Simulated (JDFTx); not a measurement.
# Ge2W (I4/mmm) in JDFTx: reference runs

Aim: a first look at Ge2W with PBE, on the cell as given.

Program: JDFTx 1.7.0 (patched build). These are calculated values, not measurements. Logs are shortened: lines on timing, memory, paths and dates and some standing lists are left out, and cuts for length are marked. The log counts tension as positive stress, the text compression.

## 1. The structure

The structure is tetragonal, space group I4/mmm (No. 139). Conventional cell: a = 3.320 Å, b = 3.320 Å, c = 8.192 Å, α = 90.00°, β = 90.00°, γ = 90.00°. Around W (site symmetry 4/mmm) lie 10 Ge at 2.72 to 2.73 Å. Around Ge (site symmetry 4mm) lie 5 Ge at 2.72 to 2.73 Å and 5 W at 2.72 to 2.73 Å.

## 2. Single point, PBE

Input file Ge2W.in:

```
lattice \
   -3.1369453669     3.1369453669     3.1369453669 \
    3.1369453669    -3.1369453669     3.1369453669 \
    7.7403182065     7.7403182065    -7.7403182065
coords-type Lattice
ion W      0.0000000000     0.0000000000     0.0000000000 1
ion Ge     0.6667000000     0.6667000000     0.0000000000 1
ion Ge     0.3333000000     0.3333000000     0.0000000000 1

ion-species pseudo/W.upf
ion-species pseudo/Ge.upf
elec-cutoff 39 312
elec-ex-corr gga-PBE
kpoint-folding 11 11 11
elec-smearing Fermi 0.0018374661
elec-n-bands 29
electronic-SCF nIterations 100 energyDiffThreshold 1e-09
electronic-minimize nIterations 30 energyDiffThreshold 1e-7
converge-empty-states yes
forces-output-coords Cartesian

dump-name run.$VAR
dump End Ecomponents EigStats BandEigs Kpoints Forces Stress ElecDensity Dtot KEdensity
```

Potentials or basis: PseudoDojo-SR-PBE-0.5-standard.

Started as:

```sh
$ jdftx -c 1 -i Ge2W.in -o Ge2W.out
```

Output:

```text
*************** JDFTx 1.7.0 (patched build) ***************

Input parsed successfully to the following command list (including defaults):
[... the input with its defaults ...]

---------- Setting up symmetries ----------

Non-trivial transmission matrix:
[   1   0   0  ]
[   0   1   0  ]
[   1   1   1  ]
with reduced lattice vectors:
[      0.000000      6.273891      3.136945  ]
[      6.273891      0.000000      3.136945  ]
[      0.000000      0.000000     -7.740318  ]

Found 16 point-group symmetries of the bravais lattice
Found 16 space-group symmetries with basis
Applied RMS atom displacement 0 bohrs to make symmetries exact.

---------- Initializing the Grid ----------
R =
[     -3.13695      3.13695      3.13695  ]
[      3.13695     -3.13695      3.13695  ]
[      7.74032      7.74032     -7.74032  ]
unit cell volume = 304.672
G =
[ -2.54493e-17    1.00148   0.405874  ]
[    1.00148 -2.54493e-17   0.405874  ]
[    1.00148    1.00148 1.58202e-17  ]
Minimum fftbox size, Smin = [  72  72  72  ]
Chosen fftbox size, S = [  72  72  72  ]

---------- Initializing tighter grid for wavefunction operations ----------
R =
[     -3.13695      3.13695      3.13695  ]
[      3.13695     -3.13695      3.13695  ]
[      7.74032      7.74032     -7.74032  ]
unit cell volume = 304.672
G =
[ -2.54493e-17    1.00148   0.405874  ]
[    1.00148 -2.54493e-17   0.405874  ]
[    1.00148    1.00148 1.58202e-17  ]
Minimum fftbox size, Smin = [  52  52  52  ]
Chosen fftbox size, S = [  54  54  54  ]

---------- Exchange Correlation functional ----------
Initalized PBE GGA exchange.
Initalized PBE GGA correlation.

---------- Setting up pseudopotentials ----------
Width of ionic core gaussian charges (only for fluid interactions / plotting) set to 0

Reading pseudopotential file 'pseudo/W.upf':
  'W' pseudopotential, 'PBE' functional
  Generated using ONCVPSP code by D. R. Hamann
  14 valence electrons, 4 orbitals, 8 projectors, 1001 radial grid points, with lMax = 3
    5S    l: 0   occupation:  2.0   eigenvalue: -2.905892
    5P    l: 1   occupation:  6.0   eigenvalue: -1.587650
    5D    l: 2   occupation:  4.0   eigenvalue: -0.164649
    6S    l: 0   occupation:  2.0   eigenvalue: -0.209951
  Core radius for overlap checks: 2.00 bohrs.

Reading pseudopotential file 'pseudo/Ge.upf':
  'Ge' pseudopotential, 'PBE' functional
  Generated using ONCVPSP code by D. R. Hamann
  14 valence electrons, 3 orbitals, 6 projectors, 1001 radial grid points, with lMax = 2
    3D    l: 2   occupation: 10.0   eigenvalue: -1.077154
    4S    l: 0   occupation:  2.0   eigenvalue: -0.431124
    4P    l: 1   occupation:  2.0   eigenvalue: -0.143154
  Core radius for overlap checks: 1.83 bohrs.

Initialized 2 species with 3 total atoms.

Folded 1 k-points by 11x11x11 to 1331 k-points.

---------- Setting up k-points, bands, fillings ----------
Reduced to 126 k-points under symmetry.
Computing the number of bands and number of electrons
Calculating initial fillings.
nElectrons:  42.000000   nBands: 29   nStates: 126

----- Setting up reduced wavefunction bases (one per k-point) -----
average nbasis = 3543.801 , ideal nbasis = 3544.244

---------- Setting up ewald sum ----------
Optimum gaussian width for ewald sums = 2.287095 bohr.
Real space sum over 1573 unit cells with max indices [  5  5  6  ]
Reciprocal space sum over 3375 terms with max indices [  7  7  7  ]

---------- Allocating electronic variables ----------
Initializing wave functions:  linear combination of atomic orbitals
Note: number of bands (29) exceeds available atomic orbitals (28)
W pseudo-atom occupations:   s ( 2 2 )  p ( 6 )  d ( 4 )
Ge pseudo-atom occupations:   s ( 2 )  p ( 2 )  d ( 10 )
	FillingsUpdate:  mu: +0.739840557  nElectrons: 42.000000
LCAOMinimize: Iter:   0  F: -228.7153643588037539  |grad|_K:  7.974e-04  alpha:  1.000e+00
	FillingsUpdate:  mu: +0.717136248  nElectrons: 42.000000
LCAOMinimize: Iter:   1  F: -228.7238113655889151  |grad|_K:  3.004e-05  alpha:  2.522e-01  linmin:  5.914e-02  cgtest: -3.323e-01
	FillingsUpdate:  mu: +0.717008547  nElectrons: 42.000000
[... 4 lines of inner loops ...]
LCAOMinimize: Iter:   4  F: -228.7238426664291069  |grad|_K:  3.968e-07  alpha:  7.445e-01  linmin: -2.824e-04  cgtest:  2.529e-03
	FillingsUpdate:  mu: +0.717341929  nElectrons: 42.000000
LCAOMinimize: Iter:   5  F: -228.7238426731055370  |grad|_K:  4.153e-08  alpha:  8.002e-01  linmin: -3.701e-04  cgtest: -1.149e-03
LCAOMinimize: Converged (|Delta F|<1.000000e-06 for 2 iters).

-------- Electronic minimization -----------
Will mix electronic density at each iteration.
	FillingsUpdate:  mu: +0.717341929  nElectrons: 42.000000
	FillingsUpdate:  mu: +0.702164699  nElectrons: 42.000000
SCF: Cycle:  0   F: -228.833168254928353   dF: -1.093e-01   |Residual|: 9.350e-02   |deigs|: 1.015e-01
	FillingsUpdate:  mu: +0.691131399  nElectrons: 42.000000
SCF: Cycle:  1   F: -228.841881197125531   dF: -8.713e-03   |Residual|: 3.685e-02   |deigs|: 1.487e-02
	FillingsUpdate:  mu: +0.692024555  nElectrons: 42.000000
SCF: Cycle:  2   F: -228.843234361478466   dF: -1.353e-03   |Residual|: 1.826e-02   |deigs|: 7.001e-03
	FillingsUpdate:  mu: +0.690503846  nElectrons: 42.000000
SCF: Cycle:  3   F: -228.843369194723891   dF: -1.348e-04   |Residual|: 5.365e-03   |deigs|: 3.355e-03
	FillingsUpdate:  mu: +0.690647106  nElectrons: 42.000000
SCF: Cycle:  4   F: -228.843372316372609   dF: -3.122e-06   |Residual|: 6.410e-04   |deigs|: 5.483e-04
	FillingsUpdate:  mu: +0.690564514  nElectrons: 42.000000
SCF: Cycle:  5   F: -228.843373405546600   dF: -1.089e-06   |Residual|: 2.328e-04   |deigs|: 1.084e-04
	FillingsUpdate:  mu: +0.690590515  nElectrons: 42.000000
SCF: Cycle:  6   F: -228.843373559836323   dF: -1.543e-07   |Residual|: 1.052e-04   |deigs|: 3.096e-05
	FillingsUpdate:  mu: +0.690584974  nElectrons: 42.000000
SCF: Cycle:  7   F: -228.843373627026494   dF: -6.719e-08   |Residual|: 2.140e-05   |deigs|: 1.077e-05
	FillingsUpdate:  mu: +0.690584027  nElectrons: 42.000000
SCF: Cycle:  8   F: -228.843373646272028   dF: -1.925e-08   |Residual|: 2.186e-05   |deigs|: 4.931e-06
	FillingsUpdate:  mu: +0.690583694  nElectrons: 42.000000
SCF: Cycle:  9   F: -228.843373655673020   dF: -9.401e-09   |Residual|: 5.738e-06   |deigs|: 7.352e-06
	FillingsUpdate:  mu: +0.690584402  nElectrons: 42.000000
SCF: Cycle: 10   F: -228.843373658155571   dF: -2.483e-09   |Residual|: 3.366e-06   |deigs|: 5.147e-06
	FillingsUpdate:  mu: +0.690584308  nElectrons: 42.000000
SCF: Cycle: 11   F: -228.843373659412350   dF: -1.257e-09   |Residual|: 2.966e-06   |deigs|: 5.862e-06
	FillingsUpdate:  mu: +0.690584316  nElectrons: 42.000000
SCF: Cycle: 12   F: -228.843373659865108   dF: -4.528e-10   |Residual|: 3.469e-06   |deigs|: 4.363e-06
	FillingsUpdate:  mu: +0.690584239  nElectrons: 42.000000
SCF: Cycle: 13   F: -228.843373660020603   dF: -1.555e-10   |Residual|: 6.044e-07   |deigs|: 4.030e-06
SCF: Converged (|Delta E|<1.000000e-09 for 2 iters).

Setting wave functions to eigenvectors of Hamiltonian
Converging empty states (this may take a while): |deigs|: 1.427e-04

# Stress tensor in Cartesian coordinates [Eh/a0^3]:
[ -0.000143703            0            0  ]
[            0 -0.000143703            0  ]
[            0            0 -0.000170449  ]

# Ionic positions in lattice coordinates:
ion W   0.000000000000000   0.000000000000000   0.000000000000000 1
ion Ge   0.666700000000000   0.666700000000000   0.000000000000000 1
ion Ge   0.333300000000000   0.333300000000000   0.000000000000000 1

# Forces in Cartesian coordinates:
force W  -0.000000000000000   0.000000000000000  -0.000000000000000 1
force Ge   0.000000000000000  -0.000000000000000  -0.011197823469204 1
force Ge   0.000000000000000   0.000000000000000   0.011197823469204 1

# Energy components:
   Eewald =     -181.7311611801540323
       EH =       47.3681093794805150
     Eloc =     -132.7129682078831081
      Enl =      -81.9371921185911987
      Exc =      -60.3675508438685569
 Exc_core =       25.6425255850451990
       KE =      154.8951535671779709
-------------------------------------
     Etot =     -228.8430838187932466
       TS =        0.0002898412273619
-------------------------------------
        F =     -228.8433736600206032

IonicMinimize: Iter:   0  F: -228.843373660020603  |grad|_K:  5.279e-03
IonicMinimize: None of the convergence criteria satisfied after 0 iterations.

#--- Lowdin population analysis ---
# oxidation-state W +0.206
# oxidation-state Ge -0.033 -0.033

Dumping 'run.eigStats' ...
	eMin: -2.032116 at state 0 ( [ +0.000000 +0.000000 +0.000000 ] spin 0 )
	HOMO: +0.690426 at state 85 ( [ +0.181818 +0.272727 +0.181818 ] spin 0 )
	mu  : +0.690584
	LUMO: +0.691262 at state 83 ( [ +0.181818 +0.181818 +0.272727 ] spin 0 )
	eMax: +1.134853 at state 37 ( [ +0.090909 +0.090909 +0.181818 ] spin 0 )
	HOMO-LUMO gap: +0.000835
	Optical gap  : +0.008270 at state 119 ( [ +0.363636 +0.454545 -0.454545 ] spin 0 )
Done!
```

It took 15 min on 1 thread of Arm Neoverse V2, shared host; peak memory 0.75 GiB.

What came out:

* Free energy: -6227.1454 eV
* Pressure: 4.5 GPa
* Largest force: 0.576 eV/Å
* Band gap on the k mesh: none (metal or under the smearing width)

Forces in eV/Å, atoms in the order of the input:
```
W    0.000  0.000  0.000
Ge   0.000  0.000 -0.576
Ge   0.000  0.000  0.576
```

Levels at points of the mesh, in eV from the Fermi level:
```
           k point  band 18  band 19  band 20  band 21  band 22  band 23  band 24  band 25
(0.00, 0.00, 0.00)    -2.79    -2.61    -2.61     0.75     2.14     3.54     3.54     3.97
```

Caveat: the cell's inner coordinates are idealised or old, which leaves forces on the atoms. The run has no spin-orbit coupling, so splittings on W are missing.
